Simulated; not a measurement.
# Tc in [Kr] 4d5 5s2: an all-electron calculation

Wanted: eigenvalues, radial structure and energy terms of neutral technetium.

The numbers are computed with a radial shooting solver on a logarithmic mesh, Libxc functionals (Dirac Kohn-Sham, LDA (Slater exchange, Perdew-Wang correlation), spin-unpolarised, spherical densities, point nucleus; open shells are shared between the two j in proportion to 2j + 1), except any that are marked as measured or tabulated.

## Step 1: The atom as given

- element: technetium (Z = 43)
- charge: 0
- electrons: 43
- configuration: [Kr] 4d5 5s2

Outer shells as boxes (Hund's rule):

Tc
```
[Kr] core
4d [↑ ][↑ ][↑ ][↑ ][↑ ]
5s [↑↓]
```

## Step 2: Self-consistent calculation

Input:

```text
Z 43
configuration [Kr] 4d5 5s2
relativity Dirac
functional lda,pw
spin unpolarised
j_filling average
nucleus point
c 137.035999084
```

The run is started by

```sh
$ python run_ks.py task.json out
```

All runs below come from this command, one after another.

Q: Predict the outcome of this run.

**Answer**, as computed:

```
                        quantity                   value
                    total energy     -4281.93597 hartree
exchange-correlation share of it                  2.90 %
                            −T/E                  1.0385
          highest occupied level        5s1/2, -5.259 eV
    most extended occupied level  5s1/2, <r> = 3.27 bohr
 radius at density 0.001 e/bohr³               4.74 bohr
    maxima of the radial density                       4
         ionisation energy, NIST         7.119 (exp.) eV
```

**Reading.** 5 principal shells are occupied and 4 maxima appear in the radial density; where shells overlap, one shows as a shoulder or not at all. Relativity lifts −T/E to 1.038. Minus the highest eigenvalue, 5.259 eV, is 74 % of the tabulated ionisation energy (7.119 eV); the potential of a semilocal functional falls off too fast, so its top eigenvalue is too shallow. Spin polarisation and multiplet splitting are left out. Sharing an open shell by 2j + 1 raises it above the true ground level by a part of the spin-orbit splitting, which enters the differences from NIST.

**Sources of the measured values.**

From NIST: ionisation energy of Tc 7.11938 eV.

Time and hardware: the run behind this took 0.17 s of wall time on one thread (processor not recorded).
